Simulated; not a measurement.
# FeF4: a trial structure relaxed

Where does this trial cell of FeF4 go when cell and atoms are let free?

Method: DFT PBE, scalar-relativistic, plane waves, PAW.

## 1. The structure to begin with

It takes space group P4/mmm (No. 123, tetragonal). Conventional cell: a = 3.894 Å, b = 3.894 Å, c = 18.000 Å, α = 90.00°, β = 90.00°, γ = 90.00°. Fe (site symmetry 4/mmm) has 6 F at 1.89 to 1.95 Å as nearest neighbours. F (site symmetry 4mm) is surrounded by 1 Fe at 1.89 Å. F (site symmetry mmm) has 2 Fe at 1.95 Å as nearest neighbours.

As a file:

```
Fe F
1.0
     3.89406    0.00000    0.00000
     0.00000    3.89406    0.00000
     0.00000    0.00000   18.00000
Fe F
1 4
Direct
  0.50000 0.50000 0.50000
  0.50000 0.50000 0.60487
  0.50000 0.50000 0.39513
  0.50000 0.00000 0.50000
  0.00000 0.50000 0.50000
```

A structure generator made this guess: species swapped into a sheet modelled on a layer of FeF4. Its size is a rough estimate.

It is a sheet, periodic along a and b, with vacuum along c; volumes and pressures of the box carry no meaning, and space groups named for it are those of the box.

## 2. Probe: one point on a coarse mesh

input.yaml reads:

```yaml
crystal:
  lattice:
    - [3.894065, 0.0, 0.0]
    - [0.0, 3.894065, 0.0]
    - [0.0, 0.0, 18.0]
  atoms:
    - { symbol: Fe, position: [0.5, 0.5, 0.5], spin: 4.0 }
    - { symbol: F, position: [0.5, 0.5, 0.60486567] }
    - { symbol: F, position: [0.5, 0.5, 0.39513433] }
    - { symbol: F, position: [0.5, 0.0, 0.5] }
    - { symbol: F, position: [0.0, 0.5, 0.5] }
  periodic: [true, true, false]
basis:
  ecutwfc: 420
kpoints:
  mp_grid: { grid: [4, 4, 1] }
hamiltonian:
  xc: pbe
scf:
  occupations: { method: gaussian, width: 0.1 }
  lower_state_search: "off"
output:
  forces: true
  stress: true
  eigenvalues: true
  populations: true
magnetization:
  spin_polarized: true
```

Started as:

```console
dft run input.yaml --threads 1 --pin off --max-ram 2560MiB --backend cpu --events-out ev --progress --plain --runs-dir out
```

Output:

```text
[... 53 lines left out ...]
SCF 1 converged in 16 iterations: F = -7711.841026 eV  dr2 = 4.05e-9
SCF converged after 16 iterations
an eigenvalue changed by more than its tolerance at an iteration that met the thresholds in force, so the SCF went on 2 times, its first undamped step at iteration 14: the last check found none over its tolerance
Magnetization: 3.9985 μB (23.9992 up, 20.0008 down)
Absolute magnetization: 4.1403 μB (∫|ρ↑−ρ↓|, with the PAW one-centre terms)
Spin contamination: 0.0605 ħ² per cell (⟨S²⟩ above its minimum at these occupations)
Per-site moments (μB) at R_I (Å): [(3.1339142494569945, 0.77862759975), (0.12760221370171543, 0.77862759975), (0.1276022137017143, 0.7786275997500003), (0.13186423107653084, 0.8031509062499999), (0.1318642310765329, 0.8031509062499999)]
Free energy (F): -7711.841026 eV
Harris-Foulkes:  -7711.841026 eV  (|F-HF|=4.01e-9)
Internal energy: -7711.840718 eV  (E = F + TS)
E sigma→0 (E₀):  -7711.840872 eV
Entropy (-TS):   -0.000308 eV (-0.062 meV/atom)
Fermi energy:    -9.622686 eV
--- Per-component energies (eV) ---
  E_band       = -1176.734163
  E_kinetic    = 1148.080147
  E_local      = -82044.484393  (includes V_loc(G=0)·N_el)
  E_nonlocal   = 511.882424
  E_hartree    = 40154.333114
  E_xc         = -429.073614
  E_vxc        = -550.073998  (∫ρ·V_xc dr)
  E_paw        = -2161.455620  (= ΣΔE_a)
  E_vpaw       = -550.806518  (= ΣTr[D̂ρ^β])
  E_aug_tail   = 0.009630  (compensation charges beyond the density's cutoff)
  E_ewald      = 35108.867594
  E_smearing   = -0.000308  (= −TS)
  E_closure    = -0.000000  (closes the sum)
  Σ components = -7711.841026   (vs F -7711.841026, Δ=0.00e0)
--- Forces (eV/Å), atoms counted from 1 ---
  atom   1  Fe     0.00000000    -0.00000000     0.00000000
  atom   2  F     -0.00000000     0.00000000    -2.64314961
  atom   3  F     -0.00000000     0.00000000     2.64314961
  atom   4  F     -0.00000000    -0.00000000     0.00000000
  atom   5  F     -0.00000000     0.00000000     0.00000000
  max |Σ_I F_I| component: 6.20e-24 eV/Å
--- 2D stress c σ (N/m, compression-positive) ---
       -1.576577       0.000000       0.000000
        0.000000      -1.576577       0.000000
        0.000000       0.000000       0.000000
  P = ½ c Tr σ = -1.5766 N/m
--- Band table (eV; the first three rows and the last of 12) ---
  k-point 0 ↑: bands = ["-100.2978", "-66.2872", "-66.2872", "-66.1105", "-31.8631", "-31.3551", "-30.2461", "-30.1462", "-14.3696", "-14.3696", "-14.3526", "-13.7062", "-13.7062", "-13.3508", "-13.0095", "-12.6101", "-12.0339", "-12.0339", "-11.9537", "-11.4410", "-11.0046", "-11.0046", "-10.6087", "-10.6087", "-9.9767", "-2.4055", "-0.7808 (-0.7809°)", "-0.0552", "0.2912"]
  k-point 1 ↑: bands = ["-100.2978", "-66.2882", "-66.2872", "-66.1104", "-31.7514", "-31.3729", "-30.2528", "-30.1414", "-15.5988", "-14.3221", "-14.3050", "-14.1911", "-13.7236", "-13.7019", "-12.7202", "-12.4759", "-11.6987", "-11.6502", "-11.6316", "-11.3990", "-11.1342", "-10.9991", "-10.6623", "-10.6026", "-9.3168", "-1.5672", "-0.1683 (-0.1683°)", "0.5545", "0.9082"]
  k-point 2 ↑: bands = ["-100.2977", "-66.2892", "-66.2871", "-66.1104", "-31.6122", "-31.4145", "-30.2611", "-30.1366", "-16.3782", "-14.4883", "-14.3001", "-14.1366", "-14.1359", "-13.6977", "-12.6187", "-12.5548", "-11.5316", "-11.4248", "-11.3239", "-11.2707", "-11.2592", "-10.9964", "-10.7117", "-10.5965", "-8.7119", "0.4655", "0.6296 (0.6296°)", "1.4902", "1.7575"]
  k-point 5 ↓: bands = ["-96.2077", "-62.5421", "-62.0911", "-62.0911", "-31.1516", "-31.1516", "-30.0500", "-29.8922", "-15.7666", "-14.9866", "-13.7506", "-13.3782", "-13.0711", "-13.0711", "-11.9764", "-11.1099", "-10.9266", "-10.9266", "-10.5145", "-10.5145", "-8.3909", "-8.3909", "-8.2916", "-6.8805", "-6.2051", "2.4782", "2.5869", "2.9476", "2.9476"]
  ° read free of the cell's end (the report's vacuum.weakly_bound_levels)
--- Löwdin populations: 5 sites ---
  site symbol       q [e]    m [muB]
     0     Fe     14.2950     3.2704
     1      F      7.3229     0.1636
     2      F      7.3229     0.1636
     3      F      7.4627     0.1832
     4      F      7.4627     0.1832
  spilling = 0.003042 (of n_electrons = 44.000000)
```

It took 25 s on 1 thread of Arm Neoverse V1, shared host; peak memory 0.68 GiB.

Site by site:

```
atom  moment in the atom's sphere (μB)  Löwdin electrons
 Fe1                              3.13             14.30
  F2                              0.13              7.32
  F3                              0.13              7.32
  F4                              0.13              7.46
  F5                              0.13              7.46
```

From the probe: largest force 2.64 eV/Å, gap on this mesh none (metal). A guess like this is first relaxed loosely on the coarse mesh.

(Continued in part 2 of 4.)
